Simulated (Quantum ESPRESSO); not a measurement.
# MoPd (P-6m2) in Quantum ESPRESSO: settings compared, part 2 of 2

Quantum ESPRESSO 7.5. The steps go on from the part before.

## (4) Relaxation of cell and atoms, PBEsol+D3(BJ)

Input file run.py:

```python
import numpy as np
from ase.calculators.espresso import Espresso, EspressoProfile
from ase.io import read

atoms = read('POSCAR')

input_data = {
    'control': {'calculation': 'scf', 'prefix': 'pwscf', 'outdir': './tmp', 'tprnfor': True, 'tstress': True, 'disk_io': 'low'},
    'system': {'ecutwfc': 45.0, 'ecutrho': 360.0, 'nbnd': 22, 'occupations': 'smearing', 'smearing': 'fd', 'degauss': 0.00367493, 'vdw_corr': 'grimme-d3', 'dftd3_version': 4},
    'electrons': {'conv_thr': 4e-10, 'electron_maxstep': 120, 'mixing_beta': 0.5},
}
pseudopotentials = {'Mo': 'mo_pbesol_v1.uspp.F.UPF', 'Pd': 'pd_pbesol_v1.4.uspp.F.UPF'}
profile = EspressoProfile(command='mpirun -n 2 pw.x -nk 2', pseudo_dir='pseudo')
dft = Espresso(profile=profile, input_data=input_data, pseudopotentials=pseudopotentials, kpts=(11, 11, 6), koffset=(0, 0, 0))
atoms.calc = dft

from ase.optimize import FIRE
from ase.filters import FrechetCellFilter
done = FIRE(FrechetCellFilter(atoms), trajectory='opt.traj').run(fmax=0.02, steps=30)
print('converged', done)
print('cell (A)', np.round(atoms.cell.cellpar(), 5))
print(f'energy {atoms.get_potential_energy():.8f} eV')
print('forces (eV/A)')
print(np.round(atoms.get_forces(), 6))
print('stress (eV/A^3, Voigt)')
print(np.round(atoms.get_stress(), 8))
print(f'Fermi level {dft.get_fermi_level():.4f} eV')
```

Input file POSCAR:

```
MoPd
1.0
    2.7938960766      0.0000000000      0.0000000000
   -1.3969480383      2.4195849779      0.0000000000
    0.0000000000      0.0000000000      4.5663710000
Pd Mo
1 1
Direct
    0.3333333333      0.6666666667      0.0000000000
    0.6666666667      0.3333333333      0.5000000000
```

Potentials or basis: GBRV 1.5 PBEsol.

The run is started by

```console
$ OMP_NUM_THREADS=1 python run.py
```

The log of the run:

```text
Step          Energy          fmax
FIRE:    0    -4599.541618        1.544374
FIRE:    1    -4599.600106        1.060776
FIRE:    2    -4599.645277        0.171269
FIRE:    3    -4599.612400        0.895712
FIRE:    4    -4599.618394        0.805713
FIRE:    5    -4599.628067        0.636878
[... 10 lines left out ...]
FIRE:   16    -4599.645902        0.032804
FIRE:   17    -4599.645866        0.010771
converged True
cell (A) [  2.73093   2.73093   4.46251  90.       90.      120.     ]
energy -4599.64586572 eV
forces (eV/A)
[[0. 0. 0.]
 [0. 0. 0.]]
stress (eV/A^3, Voigt)
[ 0.00065281  0.00065281  0.00074738 -0.         -0.         -0.        ]
Fermi level 21.5839 eV
```

espresso.pwi:

```text
&CONTROL
   calculation      = 'scf'
   tstress          = .true.
   tprnfor          = .true.
   outdir           = './tmp'
   prefix           = 'pwscf'
   disk_io          = 'low'
   pseudo_dir       = 'pseudo'
/
&SYSTEM
   nbnd             = 22
   ecutwfc          = 45.0
   ecutrho          = 360.0
   occupations      = 'smearing'
   degauss          = 0.00367493
   smearing         = 'fd'
   vdw_corr         = 'grimme-d3'
   dftd3_version    = 4
   ntyp             = 2
   nat              = 2
   ibrav            = 0
/
&ELECTRONS
   electron_maxstep = 120
   conv_thr         = 4e-10
   mixing_beta      = 0.5
/
&IONS
/
&CELL
/
&FCP
/
&RISM
/
ATOMIC_SPECIES
Pd 106.42 pd_pbesol_v1.4.uspp.F.UPF
Mo 95.95 mo_pbesol_v1.uspp.F.UPF

K_POINTS automatic
11 11 6  0 0 0

CELL_PARAMETERS angstrom
2.73093160509486 0.00000000000000 0.00000000000000
-1.36546580254743 2.36505614604000 0.00000000000000
0.00000000000000 0.00000000000000 4.46250988137560

ATOMIC_POSITIONS angstrom
Pd -0.0000000001 1.5767040974 0.0000000000  
Mo 1.3654658027 0.7883520486 2.2312549407
```

espresso.pwo:

```text
This program is part of the open-source Quantum ESPRESSO suite
     for quantum simulation of materials; please cite
         "P. Giannozzi et al., J. Phys.:Condens. Matter 21 395502 (2009);
         "P. Giannozzi et al., J. Phys.:Condens. Matter 29 465901 (2017);
         "P. Giannozzi et al., J. Chem. Phys. 152 154105 (2020);
     in publications or presentations arising from this work. More details at

Warning: card &CELL ignored
Warning: card &FCP ignored
Warning: card &RISM ignored

     Message from routine setup:
     using ibrav=0 with symmetry is DISCOURAGED, use correct ibrav instead

     K-points division:     npool     =       2
     Subspace diagonalization in iterative solution of the eigenvalue problem:
     a serial algorithm will be used

     G-vector sticks info
     --------------------
     sticks:   dense  smooth     PW     G-vecs:    dense   smooth      PW
[... 683 lines left out ...]
     xc contribution           =     -50.44101889 Ry
     ewald contribution        =    -283.09774999 Ry
     DFT-D3 Dispersion         =      -0.09025932 Ry

     convergence has been achieved in  13 iterations

     negative rho (up, down):  7.857E-02 0.000E+00

     Forces acting on atoms (cartesian axes, Ry/au):

     atom    1 type  1   force =     0.00000000    0.00000000    0.00000000
     atom    2 type  2   force =     0.00000000    0.00000000    0.00000000

     Total force =     0.000000     Total SCF correction =     0.000000

     Computing stress (Cartesian axis) and pressure

     negative rho (up, down):  7.857E-02 0.000E+00
          total   stress  (Ry/bohr**3)                   (kbar)     P=       -1.10
  -0.00000711   0.00000000   0.00000000           -1.05        0.00        0.00
   0.00000000  -0.00000711   0.00000000            0.00       -1.05        0.00
   0.00000000   0.00000000  -0.00000814            0.00        0.00       -1.20

=------------------------------------------------------------------------------=
   JOB DONE.
=------------------------------------------------------------------------------=
```

What came out:

```
Free energy                            : -4599.6463 eV
Relaxed volume                         : 14.41 Å³/atom
Relaxed cell                           : a = 2.731 Å, b = 2.731 Å, c = 4.463 Å, α = 90.00°, β = 90.00°, γ = 120.00°
Space group after relaxing (to 0.05 Å) : P-6m2 (No. 187)
Energy gained by relaxing              : 52.1 meV/atom
Ionic steps                            : 18
Pressure after relaxing                : -0.1 GPa
Band gap on the k mesh                 : none (metal or under the smearing width)
```

Step by step:
```csv
step,energy change (eV),largest force (eV/Å),pressure (GPa),volume (Å³)
1,0.0000,0.0000,-16.02,30.87
2,-0.0585,0.0000,-11.25,30.16
3,-0.1037,0.0000,-1.83,29.01
4,-0.0708,0.0000,10.30,27.83
5,-0.0768,0.0000,9.23,27.92
6,-0.0864,0.0000,7.25,28.10
7,-0.0963,0.0000,4.61,28.35
8,-0.1029,0.0000,1.65,28.64
9,-0.1041,0.0000,-1.32,28.95
10,-0.1041,0.0000,-1.29,28.95
11,-0.1041,0.0000,-1.23,28.94
12,-0.1042,0.0000,-1.15,28.93
13,-0.1042,0.0000,-1.03,28.92
14,-0.1042,0.0000,-0.89,28.91
15,-0.1043,0.0000,-0.74,28.89
16,-0.1043,0.0000,-0.56,28.87
17,-0.1043,0.0000,-0.35,28.85
18,-0.1042,0.0000,-0.11,28.82
```

Final structure:
```yaml
crystal:
  lattice:
    - [2.73093, 0.00000, 0.00000]
    - [-1.36547, 2.36506, 0.00000]
    - [0.00000, 0.00000, 4.46251]
  atoms:
    - { symbol: Pd, position: [0.33333, 0.66667, 0.00000] }
    - { symbol: Mo, position: [0.66667, 0.33333, 0.50000] }
```

Caveat: pairwise dispersion overbinds metals, which lowers pressure and volume.

## (5) Relaxation of cell and atoms, PBEsol+rVV10

run.py, as its differences from that of step 4:

```diff
@@ -8,3 +8,3 @@
     'control': {'calculation': 'scf', 'prefix': 'pwscf', 'outdir': './tmp', 'tprnfor': True, 'tstress': True, 'disk_io': 'low'},
-    'system': {'ecutwfc': 45.0, 'ecutrho': 360.0, 'nbnd': 22, 'occupations': 'smearing', 'smearing': 'fd', 'degauss': 0.00367493, 'vdw_corr': 'grimme-d3', 'dftd3_version': 4},
+    'system': {'ecutwfc': 45.0, 'ecutrho': 360.0, 'nbnd': 22, 'input_dft': 'sla+pw+psx+psc+vv10', 'occupations': 'smearing', 'smearing': 'fd', 'degauss': 0.00367493},
     'electrons': {'conv_thr': 4e-10, 'electron_maxstep': 120, 'mixing_beta': 0.5},
```

POSCAR is that of step 4.

The run is started by

```console
$ OMP_NUM_THREADS=1 python run.py
```

Results (log left out):

```yaml
Free_energy: -4596.5161 eV
Relaxed_volume: 14.45 Å³/atom
Relaxed_cell: a = 2.734 Å, b = 2.734 Å, c = 4.464 Å, α = 90.00°, β = 90.00°, γ = 120.00°
Space_group_after_relaxing_to_0.05_Å: P-6m2 (No. 187)
Energy_gained_by_relaxing: 48.9 meV/atom
Ionic_steps: 18
Pressure_after_relaxing: -0.1 GPa
Band_gap_on_the_k_mesh: none (metal or under the smearing width)
```

Step by step:
```csv
step,energy change (eV),largest force (eV/Å),pressure (GPa),volume (Å³)
1,0.0000,0.0000,-15.61,30.87
2,-0.0553,0.0000,-10.89,30.18
3,-0.0974,0.0000,-1.65,29.06
4,-0.0655,0.0000,10.12,27.91
5,-0.0713,0.0000,9.06,28.01
6,-0.0807,0.0000,7.11,28.18
7,-0.0902,0.0000,4.51,28.43
8,-0.0965,0.0000,1.59,28.71
9,-0.0976,0.0000,-1.33,29.02
10,-0.0976,0.0000,-1.30,29.02
11,-0.0977,0.0000,-1.24,29.01
12,-0.0977,0.0000,-1.16,29.00
13,-0.0978,0.0000,-1.04,28.99
14,-0.0978,0.0000,-0.90,28.98
15,-0.0978,0.0000,-0.74,28.96
16,-0.0979,0.0000,-0.56,28.94
17,-0.0979,0.0000,-0.35,28.92
18,-0.0978,0.0000,-0.11,28.89
```

Final structure:
```
Pd Mo
1.0
     2.73365    0.00000    0.00000
    -1.36683    2.36741    0.00000
     0.00000    0.00000    4.46425
Pd Mo
1 1
Direct
  0.33333 0.66667 0.00000
  0.66667 0.33333 0.50000
```

Levels at points of the mesh, in eV from the Fermi level:
```
            k point  band 11  band 12  band 13  band 14  band 15  band 16  band 17  band 18  band 19  band 20
 (0.00, 0.00, 0.00)    -3.49    -2.68    -2.39    -2.39    -0.66    -0.66     0.68     2.44     2.44     9.39
(0.00, 0.00, -0.50)    -3.61    -3.61    -2.64    -2.64    -2.06    -0.06    -0.06     2.39     2.39    13.22
```

Caveat: rVV10's parameter b was fitted to another functional; pairwise dispersion overbinds metals, which lowers pressure and volume.

## (6) Relaxation of cell and atoms, PBEsol+D4

Input file run.py:

```python
import numpy as np
from ase.calculators.espresso import Espresso, EspressoProfile
from ase.io import read

atoms = read('POSCAR')

input_data = {
    'control': {'calculation': 'scf', 'prefix': 'pwscf', 'outdir': './tmp', 'tprnfor': True, 'tstress': True, 'disk_io': 'low'},
    'system': {'ecutwfc': 45.0, 'ecutrho': 360.0, 'nbnd': 22, 'occupations': 'smearing', 'smearing': 'fd', 'degauss': 0.00367493},
    'electrons': {'conv_thr': 4e-10, 'electron_maxstep': 120, 'mixing_beta': 0.5},
}
pseudopotentials = {'Mo': 'mo_pbesol_v1.uspp.F.UPF', 'Pd': 'pd_pbesol_v1.4.uspp.F.UPF'}
profile = EspressoProfile(command='mpirun -n 2 pw.x -nk 2', pseudo_dir='pseudo')
dft = Espresso(profile=profile, input_data=input_data, pseudopotentials=pseudopotentials, kpts=(11, 11, 6), koffset=(0, 0, 0))
from ase.calculators.mixing import SumCalculator
from dftd4.ase import DFTD4
d4 = DFTD4(method='pbesol')
atoms.calc = SumCalculator([dft, d4])

from ase.optimize import LBFGS
from ase.filters import FrechetCellFilter
done = LBFGS(FrechetCellFilter(atoms), trajectory='opt.traj').run(fmax=0.02, steps=30)
print('converged', done)
print('cell (A)', np.round(atoms.cell.cellpar(), 5))
print(f'energy {atoms.get_potential_energy():.8f} eV')
print('forces (eV/A)')
print(np.round(atoms.get_forces(), 6))
print('stress (eV/A^3, Voigt)')
print(np.round(atoms.get_stress(), 8))
print(f'Fermi level {dft.get_fermi_level():.4f} eV')
print(f'D4 part {d4.get_potential_energy(atoms):.8f} eV')
atoms.write('final.traj')
```

POSCAR is that of step 5.

Potentials or basis: GBRV 1.5 PBEsol.

The run is started by

```console
$ OMP_NUM_THREADS=1 python run.py
```

Hardware: 2 MPI ranks of Arm Neoverse V1, shared host.

The run converged. Its results:

```yaml
Free_energy: -4599.0960 eV
Relaxed_volume: 14.54 Å³/atom
Relaxed_cell: a = 2.739 Å, b = 2.739 Å, c = 4.476 Å, α = 90.00°, β = 90.00°, γ = 120.00°
Space_group_after_relaxing_to_0.05_Å: P-6m2 (No. 187)
Energy_gained_by_relaxing: 38.2 meV/atom
Ionic_steps: 4
Pressure_after_relaxing: 0.0 GPa
Band_gap_on_the_k_mesh: none (metal or under the smearing width)
Dispersion_energy_per_atom: -0.335 eV
```

Step by step:
```
step  energy change (eV)  largest force (eV/Å)  pressure (GPa)  volume (Å³)
   1              0.0000                0.0000          -13.76        30.87
   2             -0.0561                0.0000           -7.72        30.00
   3             -0.0761                0.0000            0.74        29.00
   4             -0.0765                0.0000           -0.03        29.08
```

Final structure:
```
Pd Mo
1.0
     2.73907    0.00000    0.00000
    -1.36953    2.37210    0.00000
     0.00000    0.00000    4.47618
Pd Mo
1 1
Direct
  0.33333 0.66667 0.00000
  0.66667 0.33333 0.50000
```

Levels at points of the mesh, in eV from the Fermi level:
| k point | band 13 | band 14 | band 15 | band 16 | band 17 | band 18 |
| --- | --- | --- | --- | --- | --- | --- |
| (0.00, 0.00, 0.00) | -2.37 | -2.37 | -0.66 | -0.66 | 0.71 | 2.41 |
| (0.00, 0.00, -0.50) | -2.62 | -2.62 | -2.03 | -0.07 | -0.07 | 2.36 |

Caveat: pairwise dispersion overbinds metals, which lowers pressure and volume.

## (7) Summary

| level | ASE optimiser | rVV10 parameter b | dispersion computed by | gap on the mesh (eV) | pressure (GPa) | relaxed volume (Å³/atom) |
| --- | --- | --- | --- | --- | --- | --- |
| PBEsol | BFGS | - | - | none | 0.0 | 14.73 |
| PBEsol+D3 | FIRE | - | - | none | -0.1 | 14.48 |
| PBEsol+D3(BJ) | FIRE | - | - | none | -0.1 | 14.41 |
| PBEsol+rVV10 | FIRE | 6.3 | - | none | -0.1 | 14.45 |
| PBEsol+D4 | LBFGS | - | dftd4 4.3.1 through ASE | none | 0.0 | 14.54 |

Alike in all rows: task relaxation of cell and atoms; potentials or basis GBRV 1.5 PBEsol; no spin polarisation; cell relaxed; k mesh 11 × 11 × 6; cutoff (eV) 612; smearing fermi-dirac 0.05 eV.

Caveats: pairwise dispersion overbinds metals, which lowers pressure and volume (some runs); rVV10's parameter b was fitted to another functional (some runs).

Absolute energies hang on the potentials; compare differences alone.
